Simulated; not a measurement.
# CH6NSb: one molecule under many settings

Aim: run CH6NSb under a spread of inputs, and see what each costs and gives.

The runs use an electronic-structure code, Gaussian basis; the settings change from run to run.

## 1. The relaxed structure

The structure was relaxed beforehand with PBE0-D4 in a triple-zeta def2 set. Sb takes a core potential in def2 sets; no spin-orbit term is included.

SMILES `[CH3][SbH][NH2]`, 9 atoms, charge 0, spin multiplicity 1.

Atoms are counted from 1 here; the program's logs count them from 0.

Bond lengths: C1–Sb2 2.149 Å, C1–H4 1.090 Å, C1–H5 1.091 Å, C1–H6 1.090 Å, Sb2–N3 2.038 Å, Sb2–H7 1.726 Å, N3–H8 1.012 Å, N3–H9 1.012 Å. Angles: Sb2–C1–H4 108.6°, Sb2–C1–H5 109.8°, Sb2–C1–H6 110.1°, H4–C1–H5 109.4°, H4–C1–H6 109.5°, H5–C1–H6 109.5°, C1–Sb2–N3 93.9°, C1–Sb2–H7 92.6°, N3–Sb2–H7 98.7°, Sb2–N3–H8 113.9°, Sb2–N3–H9 111.8°, H8–N3–H9 107.9°.

Geometry (Å):

```xyz
9
CH6NSb
C    -0.8618    0.7026   -0.8859
Sb    0.9291   -0.4652   -0.6696
N     0.3673   -1.2494    1.1258
H    -1.6843    0.0342   -1.1392
H    -0.7320    1.4350   -1.6839
H    -1.0869    1.2182    0.0472
H     1.8337    0.8866   -0.0924
H     0.3698   -0.5801    1.8849
H     0.9535   -2.0284    1.3961
```

## 2. BLYP/def2-TZVP

Options: charge +1, multiplicity 2, density fitting with def2-universal-jkfit, D4 dispersion, high accuracy.

File in.yaml:

```yaml
crystal:
  periodic: [false, false, false]
  atoms:
    - {symbol: C, position_ang: [-0.861770, 0.702632, -0.885918]}
    - {symbol: Sb, position_ang: [0.929105, -0.465239, -0.669590]}
    - {symbol: N, position_ang: [0.367299, -1.249361, 1.125769]}
    - {symbol: H, position_ang: [-1.684263, 0.034187, -1.139183]}
    - {symbol: H, position_ang: [-0.731975, 1.435045, -1.683909]}
    - {symbol: H, position_ang: [-1.086949, 1.218186, 0.047227]}
    - {symbol: H, position_ang: [1.833661, 0.886618, -0.092441]}
    - {symbol: H, position_ang: [0.369759, -0.580092, 1.884929]}
    - {symbol: H, position_ang: [0.953533, -2.028374, 1.396115]}
basis:
  gaussian: {orbitals: def2-TZVP, fitting: {mean_field: def2-universal-jkfit}}
total_charge: 1
magnetization: {spin_polarized: true, initial_magnetization: 1}
hamiltonian: {xc: {name: BLYP}, dispersion: d4}
accuracy: high
output: {forces: true}
```

The run is started by

```
> dft run in.yaml --threads 2 --pin off --events-out ev --progress --plain --max-ram 4352MiB
```

Output, cut to the lines that bear on the results:

```text
Functional definition: BLYP
  name "BLYP"
  cite "Becke, Phys. Rev. A 38, 3098 (1988) doi:10.1103/PhysRevA.38.3098"
  cite "Lee, Yang & Parr, Phys. Rev. B 37, 785 (1988) doi:10.1103/PhysRevB.37.785"
[...]
478 factors; integrals over basis functions are off by at most 6.9e-1 eV
[...]
mean field -9152.26929168 eV, -336.3396928385 hartree, gradient 4.0e-8 eV, S^2 0.753969; 4 other end points of the search recorded, 0 dependent functions left out
[...]
reference -9152.26934784 eV, -336.3396949020 hartree; 21, 20 occupied and 127, 128 virtual orbitals, 478 factors
Total energy: -9152.57721193 eV, -336.3510086988 hartree
Atom 0 at    -0.861770     0.702632    -0.885918 Å, force    -1.327136     0.276772    -0.879622 eV/Å
Atom 1 at     0.929105    -0.465239    -0.669590 Å, force     0.490051     0.710331    -0.318352 eV/Å
Atom 2 at     0.367299    -1.249361     1.125769 Å, force     0.141822    -0.277807     0.076658 eV/Å
Atom 3 at    -1.684263     0.034187    -1.139183 Å, force    -0.069387    -0.129477    -0.069708 eV/Å
Atom 4 at    -0.731975     1.435045    -1.683909 Å, force     0.229323    -0.008686    -0.162496 eV/Å
Atom 5 at    -1.086949     1.218186     0.047227 Å, force     0.410287    -0.077534     0.430395 eV/Å
Atom 6 at     1.833661     0.886618    -0.092441 Å, force     0.113164    -0.013708     0.012863 eV/Å
Atom 7 at     0.369759    -0.580092     1.884929 Å, force     0.227069     0.430711     0.537630 eV/Å
Atom 8 at     0.953533    -2.028374     1.396115 Å, force    -0.215193    -0.910603     0.372631 eV/Å
Dipole moment:    -0.077558     0.013478     0.280780 e Å
```

Run time: 15 s. Hardware: 2 threads of Arm Neoverse V1, shared host; peak memory 0.28 GiB.

Largest force 1.616 eV/Å, ⟨S²⟩ 0.754.

## 3. r2SCAN0/def2-TZVP

Options: charge +1, multiplicity 2, restricted open-shell orbitals, D3(BJ) dispersion.

in.yaml: that of step 2 with these lines changed.

```diff
@@ -13,7 +13,5 @@
 basis:
-  gaussian: {orbitals: def2-TZVP, fitting: {mean_field: def2-universal-jkfit}}
+  gaussian: {orbitals: def2-TZVP}
 total_charge: 1
-magnetization: {spin_polarized: true, initial_magnetization: 1}
-hamiltonian: {xc: {name: BLYP}, dispersion: d4}
-accuracy: high
-output: {forces: true}
+magnetization: {spin_polarized: false, initial_magnetization: 1}
+hamiltonian: {xc: {name: r2SCAN0}, dispersion: d3bj}
```

Launched as before.

Output, cut to the lines that bear on the results:

```text
Warning: the engine holds no damping parameters fitted to this dispersion correction and functional, so the run takes those fitted to r2scan0 beside the three-body term, which d3bj leaves out (hamiltonian.dispersion, under Limitations)
Functional definition: r2SCAN0
  name "r2SCAN0"
  cite "Bursch, Neugebauer, Ehlert & Grimme, J. Chem. Phys. 156, 134105 (2022) doi:10.1063/5.0086040"
  cite "Furness, Kaplan, Ning, Perdew & Sun, J. Phys. Chem. Lett. 11, 8208 (2020) doi:10.1021/acs.jpclett.0c02405"
  cite "Furness, Kaplan, Ning, Perdew & Sun, J. Phys. Chem. Lett. 11, 9248 (2020) doi:10.1021/acs.jpclett.0c03077"
  parent r2scan
[...]
1040 factors; their error is unknown
[...]
mean field -9154.27364955 eV, -336.4133516313 hartree, gradient 1.2e-6 eV, S^2 0.750000; 4 other end points of the search recorded, 0 dependent functions left out
reference -9154.27366081 eV, -336.4133520451 hartree; 21, 20 occupied and 127, 128 virtual orbitals, 1040 factors
Total energy: -9154.32882125 eV, -336.4153791541 hartree
```

It took 22 s on 2 threads of Arm Neoverse V1, shared host; peak memory 0.5 GiB.

## 4. B97M-V/def2-TZVPP

Options: a point charge of -1.00 e beside it, relativity set to none, high accuracy.

in.yaml: that of step 3 with these lines changed.

```diff
@@ -13,5 +13,4 @@
 basis:
-  gaussian: {orbitals: def2-TZVP}
-total_charge: 1
-magnetization: {spin_polarized: false, initial_magnetization: 1}
-hamiltonian: {xc: {name: r2SCAN0}, dispersion: d3bj}
+  gaussian: {orbitals: def2-TZVPP, point_charges: [{charge: -1.00, position_ang: [4.621, 0.521, -0.306]}]}
+hamiltonian: {xc: {name: B97M-V}, pseudopotentials: {relativity: none}}
+accuracy: high
```

Same command.

Output, cut to the lines that bear on the results:

```text
Functional definition: B97M-V
  name "B97M-V"
  cite "Mardirossian & Head-Gordon, J. Chem. Phys. 142, 074111 (2015) doi:10.1063/1.4907719"
  cite "Becke, J. Chem. Phys. 107, 8554 (1997) doi:10.1063/1.475007"
  cite "Vydrov & Van Voorhis, J. Chem. Phys. 133, 244103 (2010) doi:10.1063/1.3521275"
  # Of w^i u^j: cxij and so on, Table III.
[...]
  gx(w, u) = cx00 + cx01*u + cx02*u^2 + (cx10 + cx11*u)*w
  gss(w, u) = css00 + css02*u^2 + css10*w + (css32*w^3 + css42*w^4)*u^2
  gos(w, u) = cos00 + cos01*u + cos03*u^3 + cos10*w + cos32*w^3*u^2
[...]
      + integral(e_c_pw_mod_opposite_spin*gos(b97_w_opposite, b97_u_opposite)) + vv10(b, c)
3660 factors; integrals over basis functions are off by at most 3.8e-9 eV
[...]
mean field -9163.57945971 eV, -336.7553338472 hartree, gradient 3.5e-8 eV, S^2 0.000000; 0 other end points of the search recorded, 0 dependent functions left out
reference -9163.57946596 eV, -336.7553340768 hartree; 21, 21 occupied and 175, 175 virtual orbitals, 3660 factors
Total energy: -9163.57946596 eV, -336.7553340768 hartree
```

It took 59 s on 2 threads of Arm Neoverse V1, shared host; peak memory 1.2 GiB.

## 5. RPBE/ANO-RCC-VTZP

in.yaml: that of step 4 with these lines changed.

```diff
@@ -13,4 +13,4 @@
 basis:
-  gaussian: {orbitals: def2-TZVPP, point_charges: [{charge: -1.00, position_ang: [4.621, 0.521, -0.306]}]}
-hamiltonian: {xc: {name: B97M-V}, pseudopotentials: {relativity: none}}
-accuracy: high
+  gaussian: {orbitals: ANO-RCC-VTZP}
+hamiltonian: {xc: {name: RPBE}}
+output: {forces: true}
```

Launched as before.

Output, cut to the lines that bear on the results:

```text
Functional definition: RPBE
  name "RPBE"
  cite "Hammer, Hansen & Nørskov, Phys. Rev. B 59, 7413 (1999) doi:10.1103/PhysRevB.59.7413"
  cite "Perdew, Burke & Ernzerhof, Phys. Rev. Lett. 77, 3865 (1996) doi:10.1103/PhysRevLett.77.3865"
[...]
1452 factors; their error is unknown
[...]
mean field -178976.37270167 eV, -6577.2603822439 hartree, gradient 2.8e-5 eV, S^2 0.000000; 0 other end points of the search recorded, 0 dependent functions left out
[...]
reference -178976.37277949 eV, -6577.2603851035 hartree; 35, 35 occupied and 177, 177 virtual orbitals, 1452 factors
Total energy: -178976.37277949 eV, -6577.2603851035 hartree
Relativity: scalar
Atom 0 at    -0.861770     0.702632    -0.885918 Å, force    -0.202495     0.147541    -0.026774 eV/Å
Atom 1 at     0.929105    -0.465239    -0.669590 Å, force     0.472372    -0.257729    -0.640183 eV/Å
Atom 2 at     0.367299    -1.249361     1.125769 Å, force    -0.451338    -0.247918     0.192622 eV/Å
Atom 3 at    -1.684263     0.034187    -1.139183 Å, force    -0.185838    -0.137105    -0.060363 eV/Å
Atom 4 at    -0.731975     1.435045    -1.683909 Å, force     0.016429     0.164647    -0.172798 eV/Å
Atom 5 at    -1.086949     1.218186     0.047227 Å, force    -0.063828     0.125678     0.194730 eV/Å
Atom 6 at     1.833661     0.886618    -0.092441 Å, force     0.152670     0.246384     0.087331 eV/Å
Atom 7 at     0.369759    -0.580092     1.884929 Å, force     0.034085     0.229218     0.303070 eV/Å
Atom 8 at     0.953533    -2.028374     1.396115 Å, force     0.227945    -0.270716     0.122365 eV/Å
Dipole moment:     0.062817     0.062583     0.061034 e Å
```

Wall time 11 s (2 threads of Arm Neoverse V1, shared host); peak memory 0.38 GiB.

Largest force 0.836 eV/Å, dipole 0.52 D.

## 6. PBEsol/def2-SVP

Set apart from the defaults: atoms shaken by 0.03 Å, D3(BJ) dispersion.

File in.yaml:

```yaml
crystal:
  periodic: [false, false, false]
  atoms:
    - {symbol: C, position_ang: [-0.853839, 0.729535, -0.899810]}
    - {symbol: Sb, position_ang: [0.939627, -0.503160, -0.673613]}
    - {symbol: N, position_ang: [0.339470, -1.234058, 1.143666]}
    - {symbol: H, position_ang: [-1.724234, 0.075912, -1.041271]}
    - {symbol: H, position_ang: [-0.723184, 1.430632, -1.679893]}
    - {symbol: H, position_ang: [-1.103897, 1.247691, 0.087557]}
    - {symbol: H, position_ang: [1.841718, 0.927971, -0.085231]}
    - {symbol: H, position_ang: [0.337787, -0.571710, 1.905050]}
    - {symbol: H, position_ang: [0.941144, -2.025538, 1.406816]}
basis:
  gaussian: {orbitals: def2-SVP}
hamiltonian: {xc: {name: PBEsol}, dispersion: d3bj}
output: {forces: true}
```

The command is unchanged.

Output, cut to the lines that bear on the results:

```text
Functional definition: PBEsol
  name "PBEsol"
  cite "Perdew et al., Phys. Rev. Lett. 100, 136406 (2008) doi:10.1103/PhysRevLett.100.136406"
  cite "Perdew, Burke & Ernzerhof, Phys. Rev. Lett. 77, 3865 (1996) doi:10.1103/PhysRevLett.77.3865"
  parent pbesol
[...]
994 factors; their error is unknown
[...]
mean field -9138.43976628 eV, -335.8314671539 hartree, gradient 4.8e-5 eV, S^2 0.000000; 0 other end points of the search recorded, 0 dependent functions left out
[...]
reference -9138.43980082 eV, -335.8314684231 hartree; 21, 21 occupied and 63, 63 virtual orbitals, 994 factors
Total energy: -9138.50845347 eV, -335.8339913616 hartree
Atom 0 at    -0.853839     0.729535    -0.899810 Å, force    -0.298110    -0.873995     2.669231 eV/Å
Atom 1 at     0.939627    -0.503160    -0.673613 Å, force     0.068407     0.757253     0.075165 eV/Å
Atom 2 at     0.339470    -1.234058     1.143666 Å, force    -0.095469    -0.872882    -0.501153 eV/Å
Atom 3 at    -1.724234     0.075912    -1.041271 Å, force    -0.203390    -0.327711    -0.489405 eV/Å
Atom 4 at    -0.723184     1.430632    -1.679893 Å, force     0.092837     1.272322    -1.422231 eV/Å
Atom 5 at    -1.103897     1.247691     0.087557 Å, force     0.545339    -0.206951    -0.818410 eV/Å
Atom 6 at     1.841718     0.927971    -0.085231 Å, force    -0.133144    -0.362498    -0.224042 eV/Å
Atom 7 at     0.337787    -0.571710     1.905050 Å, force     0.049995     0.630401     0.609425 eV/Å
Atom 8 at     0.941144    -2.025538     1.406816 Å, force    -0.026465    -0.015939     0.101420 eV/Å
Dipole moment:     0.084652     0.019213     0.114030 e Å
```

Wall time 1.1 s (2 threads of Arm Neoverse V1, shared host).

Largest force 2.824 eV/Å, dipole 0.69 D.

(Part 1 of 2 ends here.)
